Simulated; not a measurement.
# CuO: energy against volume, part 3 of 4

The task, for CuO: follow the energy without spin against volume, then follow energy and moments against volume.

DFT r2SCAN+U, scalar-relativistic, plane waves, PAW.

### 8 V/V0 = 1.1, start: ferromagnetic

Input file input.yaml:

```yaml
crystal:
  lattice:
    - [2.0552366769, -2.2230668426, 0.0]
    - [2.0552366769, 2.2230668426, 0.0]
    - [0.0, 0.0, 5.3223619511]
  atoms:
    - { symbol: Cu, position: [0.0, 0.5, 0.0], spin: 1.0 }
    - { symbol: Cu, position: [0.5, 0.0, 0.5], spin: 1.0 }
    - { symbol: O, position: [0.5, 0.5, 0.25] }
    - { symbol: O, position: [0.5, 0.5, 0.75] }
basis:
  ecutwfc: 500
kpoints:
  mp_grid: { grid: [12, 12, 8] }
hamiltonian:
  xc: r2scan
  hubbard: { sites: [{ species: Cu, l: d, u_eff: 4.0 }] }
scf:
  occupations: { method: gaussian, width: 0.02 }
output:
  forces: true
  stress: true
  eigenvalues: true
  populations: true
magnetization:
  spin_polarized: true
```

On the command line:

```
> dft run input.yaml --threads 1 --pin off --max-ram 2560MiB --backend cpu --events-out ev --progress --plain --runs-dir out
```

Output:

```text
Warning: RAYON_NUM_THREADS=1 ignored (pool sized by the plan → 1); use --threads N
Cu: projections on atomic orbitals take those of the free atom [Ne] 3s2 3p6 3d10 4s1, of charge +0.00 (hamiltonian.pseudopotentials.projection_atoms); the dataset's partial waves leave at most 2.0e-6 of an orbital's norm unspanned inside its sphere
O: projections on atomic orbitals take those of the free atom [He] 2s2 2p4, of charge +0.00 (hamiltonian.pseudopotentials.projection_atoms); the dataset's partial waves leave at most 1.9e-8 of an orbital's norm unspanned inside its sphere
Engine: dft, x86_64-unknown-linux-gnu
Pseudopotentials: kind: paw
Pseudopotential: Cu, paw, valence charge 19, recommended cutoff 500 eV (meta_gga), Cu.paw
Pseudopotential: O, paw, valence charge 6, recommended cutoff 500 eV (meta_gga), O.paw
Functional definition: r2SCAN
  parameter k0 = 0.174
  parameter k1 = 0.065
  parameter a1 = 4.9479
  exchange = r2scan_x(k0 = k0, k1 = k1, a1 = a1)
  correlation = r2scan_c
Crystal: 4 atoms, lattice volume = 48.635 Å³
Basis set: ecut = 500 eV, 1241 PW (Γ), exchange–correlation on 96×96×160 points (64 copies of the dense FFT grid, shifted against one another)
Bands: 32, of which v1, the nominal top of the filled ones, is band 25 counted from 1 (24 counted from 0)
Symmetry: 8 space group operations
Space group: Cccm (ITA 66), of the structure as read, at distance tolerance 3.7e-5 Å
Magnetic group: BNS 66.491 (UNI 589), of the structure as read, at distance tolerance 3.7e-5 Å
k-points: 215 of 1152
Non-local potential: Cu, projectors of the file, l = 0: 3, l = 1: 2, l = 2: 3, l = 3: 1
Non-local potential: O, projectors of the file, l = 0: 2, l = 1: 2, l = 2: 1
PAW form: soft (Blöchl's): semilocal exchange-correlation on the pseudo side does not see the compensation charge
PAW frozen core: Cu, regenerated for the run's functional (the file was generated under x = pbe(κ = 0.804, μ = 0.2195149727645171), c = pbe(β = 0.06672455060314922))
PAW frozen core: O, regenerated for the run's functional (the file was generated under x = pbe(κ = 0.804, μ = 0.2195149727645171), c = pbe(β = 0.06672455060314922))
PAW one-centre angular grid: Cu, 590 points (default); XC on 160 Gauss nodes
PAW one-centre angular grid: O, 302 points (default); XC on 160 Gauss nodes
Initial density: superposition of atomic densities (chi_scale 0.1, normalization cell, long waves kept (reshape's long-wave potential 0.00 eV rms))
Starting moments: Σ|m| = 2 μB on 2 of 4 sites
Initial wavefunctions: pseudopotential atomic-orbital guess
Functional: x = r2scan, c = r2scan; τ floored in thin density (d = 2e-4 eV/Å³)
SCF iter   1: F=—  HF=-14394.493311 eV  |F-HF|=—  |Δ(HF+E_count)|=         —  Δρ=1.16e-1 (↑5.37e-2 ↓1.16e-1)  dr2=2.45e0  dr2_τ=2.67e-2  dr2_m=2.77e0  M=0.482 μB ∫|m|=0.553 μB  β_m=0.30  ethr=3.10e-3  ⟨swp⟩=4.9  Hψ=49682  notcnv=0
preconditioner: auto → Kerker (q_TF=auto, 2.741 Å⁻¹)  [metal: Δε(μ)=0.010 eV  Ē_g=14.107 eV  σ=0.020 eV  W_gap=0.28  n_scr=16 (ndim 8)  ℏωp=31.0 eV  f_vac=0.024  D(μ)=1.51/eV (n_scr^D=8)]
spin=Collinear: Kerker preconditioning applied to the charge; magnetization (m = ρ↑ − ρ↓) channel mixes plain (no charge-response kernel on spin).
SCF iter   2: F=—  HF=-14394.513990 eV  |F-HF|=—  |Δ(HF+E_count)|=   2.07e-2  Δρ=5.25e-2 (↑5.25e-2 ↓4.95e-2)  dr2=1.66e-1  dr2_τ=1.77e-2  dr2_m=1.01e0  M=0.686 μB ∫|m|=0.744 μB  β_m=0.30  ethr=3.10e-3  ⟨swp⟩=2.0  Hψ=22948  notcnv=0  defer=1003  κ⁻¹=1.0e0(r=1)
SCF iter   3: F=—  HF=-14394.837519 eV  |F-HF|=—  |Δ(HF+E_count)|=   3.24e-1  Δρ=3.51e-2 (↑3.51e-2 ↓3.22e-2)  dr2=1.17e-1  dr2_τ=6.00e-3  dr2_m=4.17e-1  M=0.815 μB ∫|m|=0.868 μB  β_m=0.30  ethr=3.32e-4  ⟨swp⟩=2.0  Hψ=22218  notcnv=0  defer=995  κ⁻¹=5.6e-3(r=2)
SCF iter   4: F=—  HF=-14395.112680 eV  |F-HF|=—  |Δ(HF+E_count)|=   2.75e-1  Δρ=2.11e-2 (↑2.11e-2 ↓1.66e-2)  dr2=5.92e-2  dr2_τ=2.40e-3  dr2_m=1.35e-1  M=0.999 μB ∫|m|=1.051 μB  β_m=0.30  ethr=2.34e-4  ⟨swp⟩=2.2  Hψ=23326  notcnv=0  defer=998  κ⁻¹=2.8e-3(r=3)
SCF iter   5: F=—  HF=-14395.239989 eV  |F-HF|=—  |Δ(HF+E_count)|=   1.27e-1  Δρ=1.40e-2 (↑1.40e-2 ↓1.05e-2)  dr2=5.04e-2  dr2_τ=1.67e-3  dr2_m=5.53e-2  M=1.206 μB ∫|m|=1.259 μB  β_m=1.00  ethr=1.18e-4  ⟨swp⟩=2.1  Hψ=22167  notcnv=0  defer=1000  κ⁻¹=4.9e-5(r=4)
SCF iter   6: F=—  HF=-14395.332291 eV  |F-HF|=—  |Δ(HF+E_count)|=   9.23e-2  Δρ=1.94e-2 (↑1.14e-2 ↓1.94e-2)  dr2=1.05e-1  dr2_τ=2.50e-3  dr2_m=8.73e-2  M=1.554 μB ∫|m|=1.625 μB  β_m=1.00  ethr=1.01e-4  ⟨swp⟩=2.0  Hψ=24395  notcnv=0  defer=992  κ⁻¹=1.3e-5(r=5)
SCF iter   7: F=—  HF=-14395.558383 eV  |F-HF|=—  |Δ(HF+E_count)|=   2.26e-1  Δρ=3.88e-2 (↑1.77e-2 ↓3.88e-2)  dr2=9.99e-1  dr2_τ=6.08e-3  dr2_m=1.26e-1  M=1.874 μB ∫|m|=1.968 μB  β_m=1.00  ethr=1.01e-4  ⟨swp⟩=2.5  Hψ=26725  notcnv=0  defer=1016  κ⁻¹=8.4e-6(r=6)
SCF iter   8: F=—  HF=-14395.877448 eV  |F-HF|=—  |Δ(HF+E_count)|=   3.19e-1  Δρ=4.90e-2 (↑3.05e-2 ↓4.90e-2)  dr2=2.45e0  dr2_τ=8.87e-3  dr2_m=5.61e-2  M=2.000 μB ∫|m|=2.127 μB  β_m=1.00  ethr=1.01e-4  ⟨swp⟩=2.1  Hψ=27212  notcnv=0  defer=1038  κ⁻¹=8.1e-7(r=7)
SCF iter   9: F=—  HF=-14395.634353 eV  |F-HF|=—  |Δ(HF+E_count)|=   2.43e-1  Δρ=2.55e-2 (↑2.55e-2 ↓2.01e-2)  dr2=8.10e-1  dr2_τ=4.11e-3  dr2_m=3.70e-3  M=2.000 μB ∫|m|=2.129 μB  β_m=0.30  ethr=1.01e-4  ⟨swp⟩=3.0  Hψ=28217  notcnv=0  defer=1130  κ⁻¹=4.6e-7(r=8)
SCF iter  10: F=—  HF=-14395.799139 eV  |F-HF|=—  |Δ(HF+E_count)|=   1.65e-1  Δρ=2.36e-2 (↑2.36e-2 ↓2.36e-2)  dr2=8.50e-1  dr2_τ=2.54e-3  dr2_m=7.74e-4  M=2.000 μB ∫|m|=2.141 μB  β_m=1.00  ethr=1.01e-4  ⟨swp⟩=2.0  Hψ=17282  notcnv=0  defer=1158  κ⁻¹=1.8e-6(r=8)
SCF iter  11: F=—  HF=-14395.871211 eV  |F-HF|=—  |Δ(HF+E_count)|=   7.21e-2  Δρ=2.41e-2 (↑2.21e-2 ↓2.41e-2)  dr2=8.38e-1  dr2_τ=2.47e-3  dr2_m=9.11e-4  M=2.000 μB ∫|m|=2.151 μB  β_m=1.00  ethr=1.01e-4  ⟨swp⟩=2.0  Hψ=14572  notcnv=0  defer=1159  κ⁻¹=8.3e-6(r=8)
SCF iter  12: F=—  HF=-14395.789574 eV  |F-HF|=—  |Δ(HF+E_count)|=   8.16e-2  Δρ=1.60e-2 (↑1.60e-2 ↓1.15e-2)  dr2=2.83e-1  dr2_τ=1.47e-3  dr2_m=2.36e-3  M=2.000 μB ∫|m|=2.148 μB  β_m=0.30  ethr=1.01e-4  ⟨swp⟩=2.3  Hψ=21949  notcnv=0  defer=1159  κ⁻¹=5.1e-6(r=8)
SCF iter  13: F=—  HF=-14395.866248 eV  |F-HF|=—  |Δ(HF+E_count)|=   7.67e-2  Δρ=1.92e-2 (↑1.78e-2 ↓1.92e-2)  dr2=5.31e-1  dr2_τ=1.66e-3  dr2_m=4.69e-4  M=2.000 μB ∫|m|=2.158 μB  β_m=1.00  ethr=1.01e-4  ⟨swp⟩=2.0  Hψ=19076  notcnv=0  defer=1162  κ⁻¹=1.3e-6(r=8)
SCF iter  14: F=—  HF=-14395.880816 eV  |F-HF|=—  |Δ(HF+E_count)|=   1.46e-2  Δρ=1.97e-2 (↑1.83e-2 ↓1.97e-2)  dr2=5.67e-1  dr2_τ=1.67e-3  dr2_m=3.65e-4  M=2.000 μB ∫|m|=2.162 μB  β_m=1.00  ethr=1.01e-4  ⟨swp⟩=1.6  Hψ=13115  notcnv=0  defer=1162  κ⁻¹=2.7e-6(r=8)
SCF iter  15: F=—  HF=-14395.857813 eV  |F-HF|=—  |Δ(HF+E_count)|=   2.30e-2  Δρ=1.74e-2 (↑1.74e-2 ↓1.68e-2)  dr2=4.50e-1  dr2_τ=1.36e-3  dr2_m=1.33e-4  M=2.000 μB ∫|m|=2.161 μB  β_m=1.20  ethr=1.01e-4  ⟨swp⟩=2.0  Hψ=14445  notcnv=0  defer=1162
Mixer restart at iter 15: flushing history
spin-set hold released at iteration 15 (site moments' squared step at or under half its running peak, from the soft ceiling on): the magnetisation degrees of freedom join the quasi-Newton model from the next iteration; the mixer history was flushed
SCF iter  16: F=—  HF=-14395.786694 eV  |F-HF|=—  |Δ(HF+E_count)|=   7.11e-2  Δρ=8.41e-3 (↑8.41e-3 ↓3.12e-3)  dr2=5.69e-2  dr2_τ=1.05e-3  dr2_m=4.39e-3  M=2.000 μB ∫|m|=2.154 μB  β_m=1.20  ethr=1.01e-4  ⟨swp⟩=2.6  Hψ=25364  notcnv=0  defer=1162  κ⁻¹=1.0e0(r=1)
SCF iter  17: F=—  HF=-14395.777178 eV  |F-HF|=—  |Δ(HF+E_count)|=   9.52e-3  Δρ=2.92e-3 (↑2.29e-3 ↓2.92e-3)  dr2=9.93e-3  dr2_τ=8.29e-5  dr2_m=1.33e-4  M=2.000 μB ∫|m|=2.161 μB  β_m=1.20  ethr=1.01e-4  ⟨swp⟩=2.0  Hψ=19037  notcnv=0  defer=1161  κ⁻¹=4.6e-2(r=2)
SCF iter  18: F=—  HF=-14395.776493 eV  |F-HF|=—  |Δ(HF+E_count)|=   6.85e-4  Δρ=1.82e-3 (↑1.81e-3 ↓1.82e-3)  dr2=4.60e-3  dr2_τ=4.33e-5  dr2_m=3.52e-5  M=2.000 μB ∫|m|=2.165 μB  β_m=1.20  ethr=1.99e-5  ⟨swp⟩=2.3  Hψ=16172  notcnv=0  defer=1161  κ⁻¹=3.0e-3(r=3)
SCF iter  19: F=—  HF=-14395.779323 eV  |F-HF|=—  |Δ(HF+E_count)|=   2.83e-3  Δρ=1.91e-3 (↑9.69e-4 ↓1.91e-3)  dr2=2.24e-3  dr2_τ=1.62e-5  dr2_m=1.10e-4  M=2.000 μB ∫|m|=2.170 μB  β_m=1.20  ethr=9.21e-6  ⟨swp⟩=2.0  Hψ=23051  notcnv=0  defer=1161  κ⁻¹=8.1e-4(r=4)
SCF iter  20: F=—  HF=-14395.780481 eV  |F-HF|=—  |Δ(HF+E_count)|=   1.16e-3  Δρ=1.52e-3 (↑7.29e-4 ↓1.52e-3)  dr2=1.32e-3  dr2_τ=8.79e-6  dr2_m=9.04e-5  M=2.000 μB ∫|m|=2.170 μB  β_m=1.20  ethr=4.47e-6  ⟨swp⟩=2.1  Hψ=15733  notcnv=0  defer=1161  κ⁻¹=1.0e-4(r=5)
SCF iter  21: F=—  HF=-14395.780705 eV  |F-HF|=—  |Δ(HF+E_count)|=   2.24e-4  Δρ=8.56e-4 (↑4.59e-4 ↓8.56e-4)  dr2=4.51e-4  dr2_τ=2.59e-6  dr2_m=2.49e-5  M=2.000 μB ∫|m|=2.171 μB  β_m=1.20  ethr=2.65e-6  ⟨swp⟩=1.0  Hψ=12605  notcnv=0  defer=1161  κ⁻¹=4.7e-5(r=6)
SCF iter  22: F=—  HF=-14395.780966 eV  |F-HF|=—  |Δ(HF+E_count)|=   2.61e-4  Δρ=1.17e-4 (↑1.17e-4 ↓1.03e-4)  dr2=1.19e-5  dr2_τ=1.97e-7  dr2_m=7.58e-7  M=2.000 μB ∫|m|=2.172 μB  β_m=1.20  ethr=9.02e-7  ⟨swp⟩=2.3  Hψ=20663  notcnv=0  defer=1161  κ⁻¹=1.2e-5(r=7)
SCF iter  23: F=—  HF=-14395.780996 eV  |F-HF|=—  |Δ(HF+E_count)|=   3.03e-5  Δρ=1.27e-4 (↑1.08e-4 ↓1.27e-4)  dr2=8.47e-6  dr2_τ=7.19e-8  dr2_m=8.97e-8  M=2.000 μB ∫|m|=2.172 μB  β_m=1.20  ethr=2.37e-8  ⟨swp⟩=2.0  Hψ=20293  notcnv=0  defer=1161  κ⁻¹=5.2e-6(r=8)
SCF iter  24: F=—  HF=-14395.781024 eV  |F-HF|=—  |Δ(HF+E_count)|=   2.79e-5  Δρ=9.28e-5 (↑7.02e-5 ↓9.28e-5)  dr2=5.56e-6  dr2_τ=3.16e-8  dr2_m=1.57e-7  M=2.000 μB ∫|m|=2.172 μB  β_m=1.20  ethr=1.69e-8  ⟨swp⟩=2.0  Hψ=22688  notcnv=0  defer=1161  κ⁻¹=1.9e-5(r=8)
SCF iter  25: F=—  HF=-14395.781027 eV  |F-HF|=—  |Δ(HF+E_count)|=   2.49e-6  Δρ=2.56e-5 (↑2.56e-5 ↓2.46e-5)  dr2=4.97e-7  dr2_τ=1.00e-8  dr2_m=6.14e-9  M=2.000 μB ∫|m|=2.172 μB  β_m=1.20  ethr=1.11e-8  ⟨swp⟩=2.0  Hψ=23277  notcnv=0  defer=1161  κ⁻¹=9.8e-6(r=8)
SCF iter  26: F=—  HF=-14395.781027 eV  |F-HF|=—  |Δ(HF+E_count)|=   2.36e-7  Δρ=1.08e-5 (↑1.01e-5 ↓1.08e-5)  dr2=1.04e-7  dr2_τ=1.51e-9  dr2_m=9.19e-10  M=2.000 μB ∫|m|=2.172 μB  β_m=1.20  ethr=9.95e-10  ⟨swp⟩=2.0  Hψ=18718  notcnv=0  defer=1161  κ⁻¹=4.9e-6(r=8)
SCF iter  27: F=-14395.781027 eV  HF=-14395.781027 eV  |F-HF|=5.73e-8  |Δ(HF+E_count)|=   1.97e-7  Δρ=5.17e-6 (↑5.17e-6 ↓5.07e-6)  dr2=3.11e-8  dr2_τ=3.01e-10  dr2_m=6.73e-10  M=2.000 μB ∫|m|=2.172 μB  ethr=2.00e-10  ⟨swp⟩=8.5  Hψ=55609  notcnv=0
SCF 1 converged in 27 iterations: F = -14395.781027 eV  dr2 = 3.11e-8
this state was not tested for a lower state beside it, because the mixer in use, unlike msr1, does not test its closes by its own steps (another_mixer; see scf.mixing.algorithm and scf.lower_state_search)
SCF converged after 27 iterations
Magnetization: 2.0000 μB (26.0000 up, 24.0000 down)
Absolute magnetization: 2.1455 μB (∫|ρ↑−ρ↓|, with the PAW one-centre terms)
Spin contamination: 0.0072 ħ² per cell (⟨S²⟩ above its minimum at these occupations)
Per-site moments (μB) at R_I (Å): [(0.6802324069388966, 0.8313668150167921), (0.6802324069388966, 0.8313668150167921), (0.32733238935435094, 0.8313668150167921), (0.32733238935435116, 0.8313668150167921)]
Free energy (F): -14395.781027 eV
Harris-Foulkes:  -14395.781027 eV  (|F-HF|=5.73e-8)
Internal energy: -14395.781027 eV  (E = F + TS)
E sigma→0 (E₀):  -14395.781027 eV
Fermi energy:    8.893340 eV
--- Per-component energies (eV) ---
  E_band       = -1102.294807
  E_kinetic    = 936.668116
  E_local      = -10476.181274  (includes V_loc(G=0)·N_el)
  E_nonlocal   = 879.586280
  E_hartree    = 4525.987203
  E_xc         = -309.245141
  E_vxc        = -452.115080  (∫ρ·V_xc dr)
  E_hubbard    = 1.217656  (on-site DFT+U / exact-exchange correction)
  E_vhub       = -34.776661  (the Hubbard potential's part of the band-sum identity)
  E_paw        = -3667.158854  (= ΣΔE_a)
  E_vpaw       = -1037.802847  (= ΣTr[D̂ρ^β])
  E_aug_tail   = 0.002375  (compensation charges beyond the density's cutoff)
  E_vtau       = 30.351471  (kinetic-family band-sum trace: ∫τ·v_τ [+ j·A + Jᵃ·Aᵃ] dr)
  E_ewald      = -6285.991291
  E_core_change = -0.666098  (= ΣΔE_core)
  E_smearing   = -0.000000  (= −TS)
  E_closure    = -0.000000  (closes the sum)
  Σ components = -14395.781027   (vs F -14395.781027, Δ=0.00e0)
--- Forces (eV/Å), atoms counted from 1 ---
  atom   1  Cu     0.00000000     0.00000000     0.00000000
  atom   2  Cu    -0.00000000     0.00000000     0.00000000
  atom   3  O      0.00000000     0.00000000     0.00000000
  atom   4  O      0.00000000     0.00000000     0.00000000
  max |Σ_I F_I| component: 2.52e-29 eV/Å
--- Stress (GPa, compression-positive) ---
      -13.037928       0.000000       0.000000
        0.000000     -14.781941       0.000000
        0.000000       0.000000     -16.392537
  P = ⅓ Tr σ = -14.7375 GPa (-147.375 kbar)
--- Band table (eV; the first three rows and the last of 430) ---
  k-point 0 ↑: bands = ["-108.5085", "-108.5082", "-64.6771", "-64.6740", "-64.6707", "-64.6705", "-63.5327", "-63.5325", "-11.1197", "-10.0370", "0.8798", "1.5306", "1.6443", "3.2440", "3.4034", "3.5751", "3.8317", "3.8832", "3.9986", "4.0543", "5.1370", "5.8750", "5.8873", "6.6866", "8.2042", "8.3448", "10.0506", "15.3575", "16.0363", "22.3186", "23.3971", "23.5193"]
  k-point 1 ↑: bands = ["-108.5084", "-108.5082", "-64.6770", "-64.6742", "-64.6707", "-64.6705", "-63.5327", "-63.5325", "-11.0840", "-10.0854", "0.9961", "1.5393", "1.6450", "3.2149", "3.4126", "3.5621", "3.7933", "3.8368", "4.0005", "4.0520", "5.1283", "5.9619", "5.9828", "6.4602", "8.1428", "8.2789", "10.2896", "14.6619", "16.8398", "22.3753", "23.4685", "23.5687"]
  k-point 2 ↑: bands = ["-108.5083", "-108.5081", "-64.6767", "-64.6745", "-64.6707", "-64.6706", "-63.5327", "-63.5325", "-10.9807", "-10.2192", "1.3250", "1.5626", "1.6448", "3.0907", "3.4369", "3.5370", "3.7079", "3.7348", "4.0062", "4.0456", "5.1131", "5.9728", "6.1843", "6.2214", "7.9782", "8.0983", "10.8507", "13.8054", "18.0059", "22.5483", "22.8602", "23.6480"]
  k-point 214 ↓: bands = ["-107.2328", "-107.2328", "-63.1200", "-63.1200", "-63.0530", "-63.0530", "-63.0502", "-63.0502", "-9.2563", "-9.2563", "3.0204", "3.0204", "3.1956", "3.1956", "4.1753", "4.1753", "4.4125", "4.4125", "4.9375", "4.9375", "6.2974", "6.2974", "6.5421", "6.5421", "9.9450", "9.9450", "13.4060", "13.4060", "19.1446", "19.1446", "21.1224", "21.1224"]
Occupation matrices written to <dir>
--- Löwdin populations: 4 sites ---
  site symbol       q [e]    m [muB]
     0     Cu     17.8771     0.5966
     1     Cu     17.8771     0.5966
     2      O      6.9966     0.4010
     3      O      6.9966     0.4010
  spilling = 0.005055 (of n_electrons = 50.000000)
```

Wall time 5 min (1 thread of Intel Xeon at 2.50GHz (Skylake/Cascade Lake), shared host); peak memory 1.1 GiB.

This run gives -3598.9453 eV/atom at zero smearing, pressure -14.74 GPa and a gap of 0.36 eV on the mesh. Site moments in spheres: Cu +0.68 (×2), O +0.33 (×2) μB; cell moment 2.00 μB. The log warns that the state wasn't tested for a lower one.

[end of part 3 of 4]
